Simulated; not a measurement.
# Ba: energies, forces and stress near the listed structure, part 2 of 2

Aim: see how energy, forces, stress and gap of Ba answer to moves of single atoms, random distortions, further strains and shifts, swapped elements. Nothing is relaxed unless a step says so.

DFT PBEsol, scalar-relativistic, plane waves, PAW. The steps go on from the part before.

### 7 A random distortion, cell strained

The change: strain xx, yy, zz, yz, xz, xy = +5.1, +3.6, +4.3, -1.5, -2.0, -0.3 %; atoms moved by 0.06 Å root mean square, at most 0.06 Å.

input.yaml

```yaml
crystal:
  lattice:
    - [3.7828792994, -2.6192612878, -0.0352145181]
    - [3.7661670553, 2.5954119102, -0.1084564311]
    - [-0.1438009036, -0.1046151574, 7.5024526431]
  atoms:
    - { symbol: Ba, position: [0.7436507063, 0.2417353442, 0.2472128131] }
    - { symbol: Ba, position: [0.2563492937, 0.7582646558, 0.7527871869] }
basis:
  ecutwfc: 420
kpoints:
  mp_grid: { grid: [8, 8, 6] }
hamiltonian:
  xc: pbesol
scf:
  occupations: { method: gaussian, width: 0.1 }
output:
  forces: true
  stress: true
  eigenvalues: true
```

The program printed (excerpt; [...] marks lines left out):

```text
Warning: RAYON_NUM_THREADS=1 ignored (pool sized by the plan → 1); use --threads N
[...]
Pseudopotentials: kind: paw
Pseudopotential: Ba, paw, valence charge 10, recommended cutoff 420 eV (normal), Ba.paw
Functional definition: PBEsol
[...]
Crystal: 2 atoms, lattice volume = 147.586 Å³
Basis set: ecut = 420 eV, 2909 PW (Γ), exchange–correlation on 64×64×108 points (8 copies of the dense FFT grid, shifted against one another)
Bands: 14, of which v1, the nominal top of the filled ones, is band 10 counted from 1 (9 counted from 0)
Symmetry: 2 space group operations
Space group: P-1 (ITA 2), of the structure as read, at distance tolerance 5.3e-5 Å
k-points: 196 of 384
[...]
SCF iter   1: F=—  HF=-11725.042374 eV  |F-HF|=—  |Δ(HF+E_count)|=         —  Δρ=1.39e-3  dr2=2.09e-3  ethr=1.77e-3  ⟨swp⟩=6.6  Hψ=18633  notcnv=0
[...]
SCF iter   6: F=-11725.043167 eV  HF=-11725.043167 eV  |F-HF|=3.63e-9  |Δ(HF+E_count)|=   9.84e-9  Δρ=1.92e-6  dr2=1.06e-8  ethr=5.00e-10  ⟨swp⟩=5.4  Hψ=14017  notcnv=0
[...]
SCF converged after 6 iterations
Free energy (F): -11725.043167 eV
[...]
E sigma→0 (E₀):  -11725.036597 eV
Entropy (-TS):   -0.013140 eV (-6.570 meV/atom)
Fermi energy:    4.635576 eV
[...]
--- Forces (eV/Å), atoms counted from 1 ---
  atom   1  Ba     0.00799791     0.00750862     0.03458954
  atom   2  Ba    -0.00799791    -0.00750862    -0.03458954
[...]
--- Stress (GPa, compression-positive) ---
       -1.636569       0.034844       0.042952
        0.034844      -1.552573       0.217108
        0.042952       0.217108      -1.489787
  P = ⅓ Tr σ = -1.5596 GPa (-15.596 kbar)
--- Band table (eV; the first three rows and the last of 196) ---
  k-point 0: bands = ["-24.5174", "-24.4956", "-9.7877", "-9.5965", "-9.5136", "-9.5095", "-9.5079", "-9.4995", "1.9750", "3.8180", "5.3985", "5.4628", "6.1287", "6.2867"]
[...]
```

It took 23 s on 1 thread of an Arm CPU, shared host; peak memory 0.6 GiB.

### 8 Substitution of an element, cell strained: Ba → Ca, first probe

The change: Ca takes all sites of Ba, and lengths are scaled by 0.891 as a first guess of the size; strain xx, yy, zz, yz, xz, xy = -0.3, -1.5, +0.4, +0.0, +0.0, +0.0 %; atoms moved by 0.06 Å root mean square, at most 0.06 Å.

input.yaml

```yaml
crystal:
  lattice:
    - [3.1902282618, -2.2096184128, 0.0]
    - [3.1902282618, 2.2096184128, 0.0]
    - [0.0, 0.0, 6.4303755054]
  atoms:
    - { symbol: Ca, position: [0.7348545653, 0.2651454347, 0.25] }
    - { symbol: Ca, position: [0.2651454347, 0.7348545653, 0.75] }
basis:
  ecutwfc: 420
kpoints:
  mp_grid: { grid: [6, 6, 4] }
hamiltonian:
  xc: pbesol
scf:
  occupations: { method: gaussian, width: 0.1 }
output:
  forces: true
  stress: true
  eigenvalues: true
```

The program printed (excerpt; [...] marks lines left out):

```text
[...]
SCF converged after 6 iterations
Free energy (F): -3587.368227 eV
[...]
E sigma→0 (E₀):  -3587.358146 eV
Entropy (-TS):   -0.020161 eV (-10.080 meV/atom)
Fermi energy:    4.451242 eV
[...]
--- Forces (eV/Å), atoms counted from 1 ---
  atom   1  Ca    -0.00000000    -0.11340926    -0.00000000
  atom   2  Ca     0.00000000     0.11340926     0.00000000
[...]
--- Stress (GPa, compression-positive) ---
       -1.751634      -0.000000       0.000000
       -0.000000      -1.729209       0.000000
        0.000000       0.000000      -1.357415
  P = ⅓ Tr σ = -1.6128 GPa (-16.128 kbar)
--- Band table (eV; the first three rows and the last of 39) ---
  k-point 0: bands = ["-37.6415", "-37.6310", "-18.7433", "-18.6785", "-18.6443", "-18.6393", "-18.6377", "-18.6339", "0.4979", "3.5066", "4.2898", "5.8188", "6.5368", "6.6175"]
[...]
```

Wall time 2.6 s (1 thread of an Arm CPU, shared host); peak memory 0.32 GiB.

### 9 One element swapped, cell strained: Ba → Ca

Edit input.yaml of step 8 so:

```diff
@@ -11,3 +11,3 @@
 kpoints:
-  mp_grid: { grid: [6, 6, 4] }
+  mp_grid: { grid: [12, 12, 8] }
 hamiltonian:
```

The program printed (excerpt; [...] marks lines left out):

```text
Warning: RAYON_NUM_THREADS=1 ignored (pool sized by the plan → 1); use --threads N
[...]
Pseudopotentials: kind: paw
Pseudopotential: Ca, paw, valence charge 10, recommended cutoff 420 eV (normal), Ca.paw
Functional definition: PBEsol
[...]
Crystal: 2 atoms, lattice volume = 90.658 Å³
Basis set: ecut = 420 eV, 1789 PW (Γ), exchange–correlation on 54×54×90 points (8 copies of the dense FFT grid, shifted against one another)
Bands: 14, of which v1, the nominal top of the filled ones, is band 10 counted from 1 (9 counted from 0)
Symmetry: 8 space group operations
Space group: Cmcm (ITA 63), of the structure as read, at distance tolerance 4.5e-5 Å
k-points: 215 of 1152
[...]
SCF iter   1: F=—  HF=-3587.378887 eV  |F-HF|=—  |Δ(HF+E_count)|=         —  Δρ=2.31e-3  dr2=5.56e-3  ethr=1.77e-3  ⟨swp⟩=6.9  Hψ=19697  notcnv=0
[...]
SCF iter   6: F=-3587.377322 eV  HF=-3587.377322 eV  |F-HF|=8.49e-9  |Δ(HF+E_count)|=   4.63e-8  Δρ=3.59e-6  dr2=1.98e-8  ethr=5.00e-10  ⟨swp⟩=5.9  Hψ=15254  notcnv=0
[...]
SCF converged after 6 iterations
Free energy (F): -3587.377322 eV
[...]
E sigma→0 (E₀):  -3587.368634 eV
Entropy (-TS):   -0.017376 eV (-8.688 meV/atom)
Fermi energy:    4.451177 eV
[...]
--- Forces (eV/Å), atoms counted from 1 ---
  atom   1  Ca    -0.00000000    -0.11427371    -0.00000000
  atom   2  Ca     0.00000000     0.11427371     0.00000000
[...]
--- Stress (GPa, compression-positive) ---
       -1.571031      -0.000000       0.000000
       -0.000000      -1.703653       0.000000
        0.000000       0.000000      -1.624922
  P = ⅓ Tr σ = -1.6332 GPa (-16.332 kbar)
--- Band table (eV; the first three rows and the last of 215) ---
  k-point 0: bands = ["-37.6360", "-37.6254", "-18.7414", "-18.6709", "-18.6367", "-18.6330", "-18.6319", "-18.6314", "0.4981", "3.5083", "4.2889", "5.8222", "6.5386", "6.6219"]
[...]
```

It took 13 s on 1 thread of an Arm CPU, shared host; peak memory 0.47 GiB.

### 10 A distortion of lower symmetry

Against the listed cell: strain xx, yy, zz, yz, xz, xy = +2.6, +0.9, +4.7, +1.5, +0.6, -1.6 %; atoms moved by 0.10 Å root mean square, at most 0.10 Å.

input.yaml

```yaml
crystal:
  lattice:
    - [3.7265227997, -2.5968585144, -0.0150716455]
    - [3.6448744264, 2.4803413746, 0.0606871718]
    - [0.0456567869, 0.10821018, 7.5307095206]
  atoms:
    - { symbol: Ba, position: [0.7629096318, 0.2486696054, 0.2396314977] }
    - { symbol: Ba, position: [0.2370903682, 0.7513303946, 0.7603685023] }
basis:
  ecutwfc: 420
kpoints:
  mp_grid: { grid: [10, 10, 6] }
hamiltonian:
  xc: pbesol
scf:
  occupations: { method: gaussian, width: 0.1 }
output:
  forces: true
  stress: true
  eigenvalues: true
```

The program printed (excerpt; [...] marks lines left out):

```text
Warning: RAYON_NUM_THREADS=1 ignored (pool sized by the plan → 1); use --threads N
[...]
Pseudopotentials: kind: paw
Pseudopotential: Ba, paw, valence charge 10, recommended cutoff 420 eV (normal), Ba.paw
Functional definition: PBEsol
[...]
Crystal: 2 atoms, lattice volume = 140.851 Å³
Basis set: ecut = 420 eV, 2771 PW (Γ), exchange–correlation on 64×60×108 points (8 copies of the dense FFT grid, shifted against one another)
Bands: 14, of which v1, the nominal top of the filled ones, is band 10 counted from 1 (9 counted from 0)
Symmetry: 2 space group operations
Space group: P-1 (ITA 2), of the structure as read, at distance tolerance 5.2e-5 Å
k-points: 304 of 600
[...]
SCF iter   1: F=—  HF=-11725.086873 eV  |F-HF|=—  |Δ(HF+E_count)|=         —  Δρ=1.45e-3  dr2=2.33e-3  ethr=1.77e-3  ⟨swp⟩=6.5  Hψ=28625  notcnv=0
[...]
SCF iter   6: F=-11725.087385 eV  HF=-11725.087385 eV  |F-HF|=1.99e-9  |Δ(HF+E_count)|=   2.75e-8  Δρ=2.01e-6  dr2=1.09e-8  ethr=5.00e-10  ⟨swp⟩=5.5  Hψ=21757  notcnv=0
[...]
SCF converged after 6 iterations
Free energy (F): -11725.087385 eV
[...]
E sigma→0 (E₀):  -11725.081069 eV
Entropy (-TS):   -0.012634 eV (-6.317 meV/atom)
Fermi energy:    4.930366 eV
[...]
--- Forces (eV/Å), atoms counted from 1 ---
  atom   1  Ba    -0.00897436     0.03325625     0.12364471
  atom   2  Ba     0.00897436    -0.03325625    -0.12364471
[...]
--- Stress (GPa, compression-positive) ---
       -1.171117       0.267908      -0.008556
        0.267908      -1.228279      -0.202796
       -0.008556      -0.202796      -1.502734
  P = ⅓ Tr σ = -1.3007 GPa (-13.007 kbar)
--- Band table (eV; the first three rows and the last of 304) ---
  k-point 0: bands = ["-24.1216", "-24.0962", "-9.4189", "-9.1886", "-9.1057", "-9.0964", "-9.0842", "-9.0805", "2.2484", "4.0572", "5.7345", "5.7480", "6.4381", "6.6768"]
[...]
```

Wall time 33 s (1 thread of an Arm CPU, shared host); peak memory 0.73 GiB.

Sizes of the forces (eV/Å): Ba1 0.13, Ba2 0.13.

### 11 Results

This closing draws on all 2 parts.

| step | case | energy (meV/atom) | pressure (GPa) | largest force (eV/Å) | gap on the mesh (eV) |
| --- | --- | --- | --- | --- | --- |
| 2 | one atom moved | +0.0 | -0.9 | 0.02 | 0.00 |
| 3 | one atom moved | +3.5 | -0.9 | 0.10 | 0.00 |
| 4 | a single atom displaced | +0.6 | -0.9 | 0.05 | 0.00 |
| 5 | a change within the space group | +49.8 | -1.2 | 0.04 | 0.00 |
| 6 | a random distortion, cell strained | +59.2 | -0.1 | 0.64 | 0.00 |
| 7 | a random distortion, cell strained | +70.8* | -1.6 | 0.04 | 0.00 |
| 9 | one element swapped, cell strained: Ba → Ca | n/a | -1.6 | 0.11 | 0.00 |
| 10 | a distortion of lower symmetry | +48.5 | -1.3 | 0.13 | 0.00 |

Energies are counted from step 2, with the smearing taken to zero; a star marks another k mesh, which can shift energies by itself, so starred rows don't rank against the others. Other atoms or functionals have another zero of energy (n/a). A gap of 0.00 means none on the mesh at this level.

**Reading.** Among the distorted cells of the listed formula and level the largest force, 0.64 eV/Å, comes in step 6, shared by 2 atoms. The pressure is -0.1 GPa in the smallest cell and -1.6 GPa in the largest; between them shape and moved atoms count too. The distorted cells of the listed formula and level show no gap on the mesh.
